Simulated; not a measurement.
**BGe+ (singlet): correlated methods under varied settings at distance Ge1–B2 = 3.515 Å**

What do other methods and options give for BGe+ (singlet) at this geometry, and how long do they take?

Method: the settings change from run to run; program: unnamed code, Gaussian basis.

25 further runs of the same task are left out: 18 that didn't finish, 7 set aside as unsound or not needed.

## (1) The geometry

The geometry derives from a PBE0/def2-TZVP stationary point (not a proven minimum). One bond is set to the value named and the two fragments are kept rigid. No spin-orbit coupling is included. The filled d shell of Ge may be among the frozen orbitals whatever the setting's name suggests; the logs give the count.

2 atoms, charge 1, spin multiplicity 1.

Atoms are counted from 1 here; the program's logs count them from 0.

No contacts short enough for the rule that draws bonds.

## (2) CCSD(T) on RHF/cc-pVDZ

in.yaml

```yaml
crystal:
  periodic: [false, false, false]
  atoms:
    - {symbol: Ge, position_ang: [0.000000, 0.000000, 0.000000]}
    - {symbol: B, position_ang: [0.000000, 0.000000, 3.515000]}
basis:
  gaussian: {orbitals: cc-pVDZ}
total_charge: 1
magnetization: {spin_polarized: false}
correlation: {method: ccsd_t, electrons: all}
scf: {lower_state_search: light}
```

Command:

```sh
$ dft run in.yaml --threads 1 --pin off --events-out ev --progress --plain --max-ram 2393MiB
```

Log:

```text
Functional definition: HF
  name "HF"
  cite "Fock, Z. Phys. 61, 126 (1930) doi:10.1007/BF01340294"
  parent pbe
  exchange = exact_x
  correlation = 0
462 factors; integrals over basis functions are off by at most 5.5e-4 eV
mean field evaluation 1: about -57131.1174 eV, gradient 3.9e0 eV
mean field evaluation 2: about -57131.1235 eV, gradient 3.9e0 eV
mean field evaluation 4: about -57131.2172 eV, gradient 3.8e-1 eV
mean field evaluation 8: about -57131.2186 eV, gradient 5.4e-4 eV
mean field evaluation 16: about -57130.3688 eV, gradient 4.3e0 eV
mean field evaluation 32: about -57129.7020 eV, gradient 1.6e0 eV
mean field evaluation 64: about -57129.6728 eV, gradient 3.3e0 eV
mean field -57131.21860747 eV, -2099.5335588938 hartree, gradient 8.0e-6 eV, S^2 0.000000; 5 other end points of the search recorded, 0 dependent functions left out; unrestricted orbitals would lower it
mean field evaluation 96: about -57129.3191 eV, gradient 7.1e0 eV
mean field evaluation 128: about -57131.2186 eV, gradient 1.6e-4 eV
mean field evaluation 160: about -57131.6552 eV, gradient 7.5e-1 eV
mean field evaluation 192: about -57131.3551 eV, gradient 8.1e0 eV
mean field evaluation 224: about -57132.2932 eV, gradient 9.7e-2 eV
mean field evaluation 256: about -57131.7091 eV, gradient 1.6e-1 eV
mean field evaluation 288: about -57131.7097 eV, gradient 7.7e-3 eV
mean field evaluation 320: about -57132.2812 eV, gradient 5.0e-1 eV
mean field evaluation 352: about -57131.2186 eV, gradient 1.4e-5 eV
determinant -57131.21860747 eV, -2099.5335588938 hartree, with singles and doubles -57135.82617129 eV, -2099.7028837410 hartree
determinant -57129.72093675 eV, -2099.4785205098 hartree, with singles and doubles -57134.49685571 eV, -2099.6540322943 hartree
unrestricted determinant -57132.29357450 eV, -2099.5730632034 hartree, S^2 1.0350
reference -57131.21860747 eV, -2099.5335588938 hartree; 18, 18 occupied and 23, 23 virtual orbitals, 462 factors
second order -3.29933171 eV of doubles, -0.00000000 eV of singles
cycle   1  -4.60519872 eV  change    2.4e-3 eV  update   2.8e-3
cycle   2  -4.60484179 eV  change    3.6e-4 eV  update   1.8e-3
cycle   3  -4.60298543 eV  change    1.9e-3 eV  update   1.3e-3
cycle   4  -4.60336464 eV  change   -3.8e-4 eV  update   5.6e-4
cycle   5  -4.60454180 eV  change   -1.2e-3 eV  update   3.3e-4
cycle   6  -4.60496418 eV  change   -4.2e-4 eV  update   1.8e-4
cycle   7  -4.60478778 eV  change    1.8e-4 eV  update   1.2e-4
cycle   8  -4.60465524 eV  change    1.3e-4 eV  update   4.5e-5
cycle   9  -4.60464393 eV  change    1.1e-5 eV  update   1.6e-5
perturbative correction -0.21542912 eV, -0.0079168743 hartree
Total energy: -57136.03868053 eV, -2099.7106933114 hartree
```

Run time: 4.3 s. Hardware: 1 thread of Arm Neoverse V2, shared host.

From the report: correlation -4.8201 eV; T1 0.022; largest double amplitude 0.30.

## (3) CCSD(T) on RHF/def2-SVPD

in.yaml

```yaml
crystal:
  periodic: [false, false, false]
  atoms:
    - {symbol: Ge, position_ang: [0.000000, 0.000000, 0.000000]}
    - {symbol: B, position_ang: [0.000000, 0.000000, 3.515000]}
basis:
  gaussian: {orbitals: def2-SVPD}
total_charge: 1
magnetization: {spin_polarized: false}
correlation: {method: ccsd_t, electrons: valence}
```

Same command.

Log:

```text
Functional definition: HF
  name "HF"
  cite "Fock, Z. Phys. 61, 126 (1930) doi:10.1007/BF01340294"
  parent pbe
  exchange = exact_x
  correlation = 0
567 factors; integrals over basis functions are off by at most 5.8e-4 eV
mean field evaluation 1: about -57123.9197 eV, gradient 5.6e0 eV
mean field evaluation 2: about -57123.9251 eV, gradient 5.6e0 eV
mean field evaluation 4: about -57124.0478 eV, gradient 7.9e-1 eV
mean field evaluation 8: about -57124.0524 eV, gradient 1.8e-3 eV
mean field evaluation 16: about -57124.0465 eV, gradient 8.0e-1 eV
mean field evaluation 32: about -57124.0524 eV, gradient 2.7e-6 eV
mean field evaluation 64: about -57122.5624 eV, gradient 5.9e-3 eV
mean field -57124.05235544 eV, -2099.2702039889 hartree, gradient 2.7e-6 eV, S^2 0.000000; 5 other end points of the search recorded, 0 dependent functions left out; unrestricted orbitals would lower it
mean field evaluation 96: about -57125.1691 eV, gradient 5.5e-4 eV
mean field evaluation 128: about -57124.0524 eV, gradient 1.4e-4 eV
mean field evaluation 160: about -57124.3806 eV, gradient 1.9e0 eV
mean field evaluation 192: about -57125.1549 eV, gradient 9.1e-1 eV
mean field evaluation 224: about -57124.5637 eV, gradient 1.9e0 eV
mean field evaluation 256: about -57125.1683 eV, gradient 1.6e-1 eV
mean field evaluation 288: about -57124.6929 eV, gradient 1.4e0 eV
determinant -57124.05235544 eV, -2099.2702039889 hartree, with singles and doubles -57131.40879427 eV, -2099.5405481296 hartree
determinant -57122.56242913 eV, -2099.2154502072 hartree, with singles and doubles -57130.11309523 eV, -2099.4929320680 hartree
unrestricted determinant -57125.16911990 eV, -2099.3112443258 hartree, S^2 1.0378
10 core orbitals not correlated: weight in the atoms' cores, before any rotation towards them, 1.000 or more for the frozen orbitals, at most 0.000 for the correlated occupied ones
reference -57124.05235544 eV, -2099.2702039889 hartree; 8, 8 occupied and 40, 40 virtual orbitals, 567 factors
second order -6.28641923 eV of doubles, -0.00000000 eV of singles
cycle   1  -7.31704185 eV  change   -6.1e-2 eV  update   2.3e-2
cycle   2  -7.32776854 eV  change   -1.1e-2 eV  update   6.4e-3
cycle   3  -7.32698070 eV  change    7.9e-4 eV  update   2.9e-3
cycle   4  -7.33030964 eV  change   -3.3e-3 eV  update   1.3e-3
cycle   5  -7.33094493 eV  change   -6.4e-4 eV  update   8.3e-4
cycle   6  -7.33125867 eV  change   -3.1e-4 eV  update   4.4e-4
cycle   7  -7.33156498 eV  change   -3.1e-4 eV  update   2.4e-4
cycle   8  -7.33156981 eV  change   -4.8e-6 eV  update   1.6e-4
cycle   9  -7.33151569 eV  change    5.4e-5 eV  update   8.8e-5
cycle  10  -7.33151906 eV  change   -3.4e-6 eV  update   3.4e-5
cycle  11  -7.33150492 eV  change    1.4e-5 eV  update   1.4e-5
cycle  12  -7.33149887 eV  change    6.0e-6 eV  update   6.7e-6
perturbative correction -0.29156712 eV, -0.0107148939 hartree
Total energy: -57131.67542142 eV, -2099.5503464969 hartree
```

It took 7 s on 1 thread of Arm Neoverse V2, shared host.

From the report: correlation -7.6231 eV; T1 0.032; largest double amplitude 0.29.

## (4) NEVPT2(2,3)/cc-pVDZ

in.yaml

```yaml
crystal:
  periodic: [false, false, false]
  atoms:
    - {symbol: Ge, position_ang: [0.000000, 0.000000, 0.000000]}
    - {symbol: B, position_ang: [0.000000, 0.000000, 3.515000]}
basis:
  gaussian: {orbitals: cc-pVDZ}
total_charge: 1
correlation: {method: sc_nevpt2, electrons: valence, active_space: {window: {electrons: 2, orbitals: 3}}}
output: {forces: true}
```

Same command.

Log:

```text
Functional definition: HF
  name "HF"
  cite "Fock, Z. Phys. 61, 126 (1930) doi:10.1007/BF01340294"
  parent pbe
  exchange = exact_x
  correlation = 0
462 factors; integrals over basis functions are off by at most 5.5e-4 eV
mean field evaluation 1: about -57131.1174 eV, gradient 3.9e0 eV
mean field evaluation 2: about -57131.1235 eV, gradient 3.9e0 eV
mean field evaluation 4: about -57131.2172 eV, gradient 3.8e-1 eV
mean field evaluation 8: about -57131.2186 eV, gradient 5.4e-4 eV
mean field evaluation 16: about -57131.2106 eV, gradient 9.3e-1 eV
mean field -57131.21860747 eV, -2099.5335588938 hartree, gradient 8.0e-6 eV, S^2 0.000000; 4 other end points of the search recorded, 0 dependent functions left out; unrestricted orbitals would lower it
reference -57131.21860747 eV, -2099.5335588938 hartree; 18, 18 occupied and 23, 23 virtual orbitals, 462 factors
state -57132.30667137 eV, -2099.5735445046 hartree
state -57132.30667137 eV, -2099.5735445046 hartree; corrected -57134.60535644 eV, -2099.6580196227 hartree
state -57132.20183813 eV, -2099.5696919541 hartree
state -57132.20183813 eV, -2099.5696919541 hartree; corrected -57134.71196334 eV, -2099.6619373542 hartree
state -57132.20183813 eV, -2099.5696919541 hartree; corrected -57134.71196334 eV, -2099.6619373542 hartree
state -57131.95378621 eV, -2099.5605762142 hartree
state -57131.95378621 eV, -2099.5605762142 hartree; corrected -57134.34869756 eV, -2099.6485875829 hartree
state -57132.20183813 eV, -2099.5696919541 hartree; corrected -57134.71196334 eV, -2099.6619373542 hartree
the calculation of the forces begins
WARN: the results are in doubt because another end's mean lies 0.105 eV lower, and its corrected mean 0.107 eV higher
Total energy: -57134.71196334 eV, -2099.6619373542 hartree
Atom 0 at     0.000000     0.000000     0.000000 Å, force     0.000000     0.000000     0.807239 eV/Å
Atom 1 at     0.000000     0.000000     3.515000 Å, force    -0.000000    -0.000000    -0.807239 eV/Å
Dipole moment:     0.000000    -0.000000     0.405075 e Å
In doubt: another end's mean lies 0.105 eV lower, and its corrected mean 0.107 eV higher
```

Run time: 3 s. Hardware: 1 thread of Arm Neoverse V2, shared host.

From the report: 9 determinants; active occupations 1.73, 0.27, 0.00. Mind the lines of doubt at the end of the log.

## (5) HF/6-31G*

in.yaml

```yaml
crystal:
  periodic: [false, false, false]
  atoms:
    - {symbol: Ge, position_ang: [0.000000, 0.000000, 0.000000]}
    - {symbol: B, position_ang: [0.000000, 0.000000, 3.515000]}
basis:
  gaussian: {orbitals: "6-31G*", point_charges: [{charge: 1.00, position_ang: [4.778, 0.805, -0.376]}]}
total_charge: 1
magnetization: {spin_polarized: false}
hamiltonian: {xc: hf}
scf: {lower_state_search: full}
output: {forces: true, orbitals: {seedname: orbitals}}
```

Same command.

Log:

```text
Functional definition: HF
  name "HF"
  cite "Fock, Z. Phys. 61, 126 (1930) doi:10.1007/BF01340294"
  parent pbe
  exchange = exact_x
  correlation = 0
449 factors; integrals over basis functions are off by at most 4.3e-4 eV
mean field evaluation 1: about -57121.2984 eV, gradient 8.2e0 eV
mean field evaluation 2: about -57121.3039 eV, gradient 8.2e0 eV
mean field evaluation 4: about -57121.5446 eV, gradient 8.2e-1 eV
mean field evaluation 8: about -57121.5525 eV, gradient 2.6e-2 eV
mean field evaluation 16: about -57121.1559 eV, gradient 2.0e0 eV
mean field evaluation 32: about -57120.5228 eV, gradient 6.8e-2 eV
mean field evaluation 64: about -57120.5221 eV, gradient 5.0e-3 eV
mean field evaluation 96: about -57121.5485 eV, gradient 6.5e-1 eV
mean field -57121.55254212 eV, -2099.1783375441 hartree, gradient 1.2e-5 eV, S^2 0.000000; 1 other end points of the search recorded, 0 dependent functions left out
the calculation of the forces begins
reference -57121.55254212 eV, -2099.1783375441 hartree; 18, 18 occupied and 32, 32 virtual orbitals, 449 factors
Total energy: -57121.55254212 eV, -2099.1783375441 hartree
Atom 0 at     0.000000     0.000000     0.000000 Å, force    -0.273578    -0.046092     0.929380 eV/Å
Atom 1 at     0.000000     0.000000     3.515000 Å, force    -0.166967    -0.028131    -0.771881 eV/Å
Dipole moment:    -0.141600    -0.023857     1.517326 e Å
```

It took 0.75 s on 1 thread of Arm Neoverse V2, shared host.

## (6) CASSCF(4,2)/def2-SVP

in.yaml

```yaml
crystal:
  periodic: [false, false, false]
  atoms:
    - {symbol: Ge, position_ang: [0.000000, 0.000000, 0.000000]}
    - {symbol: B, position_ang: [0.000000, 0.000000, 3.515000]}
basis:
  gaussian: {orbitals: def2-SVP, fitting: {mean_field: def2-universal-jkfit}}
total_charge: 1
correlation: {active_space: {window: {electrons: 4, orbitals: 2}}}
```

Launched as before.

Log:

```text
Functional definition: HF
  name "HF"
  cite "Fock, Z. Phys. 61, 126 (1930) doi:10.1007/BF01340294"
  parent pbe
  exchange = exact_x
  correlation = 0
341 factors; integrals over basis functions are off by at most 3.4e-2 eV
mean field evaluation 1: about -57123.8934 eV, gradient 5.5e0 eV
mean field evaluation 2: about -57123.9862 eV, gradient 2.5e0 eV
mean field evaluation 4: about -57124.0024 eV, gradient 1.3e-1 eV
mean field evaluation 8: about -57123.8221 eV, gradient 2.5e0 eV
mean field -57124.00259403 eV, -2099.2683752911 hartree, gradient 6.1e-7 eV, S^2 0.000000; 2 other end points of the search recorded, 0 dependent functions left out
reference -57124.00259403 eV, -2099.2683752911 hartree; 18, 18 occupied and 28, 28 virtual orbitals, 341 factors
state -57124.00259403 eV, -2099.2683752911 hartree
Total energy: -57124.00259403 eV, -2099.2683752911 hartree
```

Wall time 2.2 s (1 thread of Arm Neoverse V2, shared host).

From the report: 1 determinant; active occupations 2.00, 2.00. With so small a space the active step adds no correlation: the energy is the mean field's.

## (7) HF/aug-cc-pVDZ

in.yaml

```yaml
crystal:
  periodic: [false, false, false]
  atoms:
    - {symbol: Ge, position_ang: [0.000000, 0.000000, 0.000000]}
    - {symbol: B, position_ang: [0.000000, 0.000000, 3.515000]}
basis:
  gaussian: {orbitals: aug-cc-pVDZ, point_charges: [{charge: -1.00, position_ang: [3.993, 0.305, -0.839]}]}
total_charge: 1
magnetization: {spin_polarized: false}
hamiltonian: {xc: hf}
output: {orbitals: {seedname: orbitals}}
```

The command is unchanged.

Log:

```text
Functional definition: HF
  name "HF"
  cite "Fock, Z. Phys. 61, 126 (1930) doi:10.1007/BF01340294"
  parent pbe
  exchange = exact_x
  correlation = 0
640 factors; integrals over basis functions are off by at most 5.7e-4 eV
mean field evaluation 1: about -57134.2059 eV, gradient 6.2e0 eV
mean field evaluation 2: about -57134.2072 eV, gradient 6.2e0 eV
mean field evaluation 4: about -57134.5499 eV, gradient 7.6e-1 eV
mean field evaluation 8: about -57134.5569 eV, gradient 1.2e-3 eV
mean field evaluation 16: about -57134.1227 eV, gradient 1.4e0 eV
mean field evaluation 32: about -57134.4974 eV, gradient 2.2e0 eV
mean field evaluation 64: about -57104.5302 eV, gradient 4.3e1 eV
mean field -57134.55690494 eV, -2099.6562390629 hartree, gradient 5.5e-6 eV, S^2 0.000000; 0 other end points of the search recorded, 0 dependent functions left out
reference -57134.55690494 eV, -2099.6562390629 hartree; 18, 18 occupied and 41, 41 virtual orbitals, 640 factors
Total energy: -57134.55690494 eV, -2099.6562390629 hartree
```

Wall time 0.87 s (1 thread of Arm Neoverse V2, shared host).

## (8) BCCD/6-31G

in.yaml

```yaml
crystal:
  periodic: [false, false, false]
  atoms:
    - {symbol: Ge, position_ang: [0.000000, 0.000000, 0.000000]}
    - {symbol: B, position_ang: [0.000000, 0.000000, 3.515000]}
basis:
  gaussian: {orbitals: 6-31G}
total_charge: 1
magnetization: {spin_polarized: false}
hamiltonian: {xc: {name: r2SCAN}, pseudopotentials: {relativity: scalar}}
correlation: {method: bccd, electrons: outside_noble_gas, diis_vectors: 2}
scf: {lower_state_search: full}
```

The command is unchanged.

Log:

```text
Functional definition: r2SCAN
  name "r2SCAN"
  cite "Furness, Kaplan, Ning, Perdew & Sun, J. Phys. Chem. Lett. 11, 8208 (2020) doi:10.1021/acs.jpclett.0c02405"
  cite "Furness, Kaplan, Ning, Perdew & Sun, J. Phys. Chem. Lett. 11, 9248 (2020) doi:10.1021/acs.jpclett.0c03077"
  parent r2scan
  parameter k0 = 0.174
  parameter k1 = 0.065
  parameter a1 = 4.9479
  exchange = r2scan_x(k0 = k0, k1 = k1, a1 = a1)
  correlation = r2scan_c
379 factors; integrals over basis functions are off by at most 4.0e-4 eV
mean field evaluation 1: about -57641.3405 eV, gradient 9.4e0 eV
mean field evaluation 2: about -57641.3403 eV, gradient 9.5e0 eV
mean field evaluation 4: about -57640.9105 eV, gradient 7.7e0 eV
mean field evaluation 8: about -57641.4497 eV, gradient 1.2e-2 eV
mean field evaluation 16: about -57638.3590 eV, gradient 1.2e1 eV
mean field evaluation 32: about -57629.3831 eV, gradient 2.7e1 eV
mean field -57641.44967238 eV, -2118.2842046820 hartree, gradient 3.9e-6 eV, S^2 0.000000; 2 other end points of the search recorded, 0 dependent functions left out; unrestricted orbitals would lower it
unrestricted determinant -57596.93571270 eV, -2116.6483468366 hartree, S^2 1.0170
15 core orbitals not correlated: weight in the atoms' cores, before any rotation towards them, 1.000 or more for the frozen orbitals, at most 0.000 for the correlated occupied ones
reference -57595.56788633 eV, -2116.5980801447 hartree; 3, 3 occupied and 20, 20 virtual orbitals, 379 factors
second order -2.16618927 eV of doubles, -0.25341693 eV of singles
cycle   1  -2.71944510 eV  change   -5.7e-1 eV  update   1.2e-1
cycle   2  -3.07182019 eV  change   -3.5e-1 eV  update   6.0e-2
cycle   3  -3.24576094 eV  change   -1.7e-1 eV  update   3.6e-2
cycle   4  -3.40348955 eV  change   -1.6e-1 eV  update   1.9e-2
cycle   5  -3.40469256 eV  change   -1.2e-3 eV  update   7.1e-3
cycle   6  -3.40330263 eV  change    1.4e-3 eV  update   5.0e-3
cycle   7  -3.39994774 eV  change    3.4e-3 eV  update   2.2e-3
cycle   8  -3.40032139 eV  change   -3.7e-4 eV  update   1.6e-3
cycle   9  -3.39855323 eV  change    1.8e-3 eV  update   1.3e-3
cycle  10  -3.39842767 eV  change    1.3e-4 eV  update   9.9e-4
cycle  11  -3.39852286 eV  change   -9.5e-5 eV  update   7.7e-4
cycle  12  -3.39921322 eV  change   -6.9e-4 eV  update   4.2e-4
cycle  13  -3.39901742 eV  change    2.0e-4 eV  update   2.3e-4
cycle  14  -3.39921551 eV  change   -2.0e-4 eV  update   1.7e-4
cycle  15  -3.39921509 eV  change    4.2e-7 eV  update   1.1e-4
cycle  16  -3.39921564 eV  change   -5.6e-7 eV  update   7.3e-5
cycle  17  -3.39916537 eV  change    5.0e-5 eV  update   4.0e-5
cycle  18  -3.39919649 eV  change   -3.1e-5 eV  update   2.5e-5
cycle  19  -3.39919450 eV  change    2.0e-6 eV  update   2.0e-5
cycle  20  -3.39919829 eV  change   -3.8e-6 eV  update   1.6e-5
cycle  21  -3.39918858 eV  change    9.7e-6 eV  update   1.2e-5
cycle  22  -3.39919221 eV  change   -3.6e-6 eV  update   6.8e-6
cycle  23  -3.39918528 eV  change    6.9e-6 eV  update   4.3e-6
cycle  24  -3.39918352 eV  change    1.8e-6 eV  update   2.7e-6
cycle  25  -3.39918204 eV  change    1.5e-6 eV  update   2.0e-6
WARN: these amplitudes may be one of several solutions (largest doubles amplitude 0.32, level shift 1.56 eV)
Total energy: -57598.96706837 eV, -2116.7229977805 hartree
Relativity: scalar
```

Run time: 2.4 s. Hardware: 1 thread of Arm Neoverse V2, shared host.

From the report: correlation -3.3992 eV; largest double amplitude 0.32. The report flags that the cluster equations may have other roots.

(Part 1 of 2 ends here.)
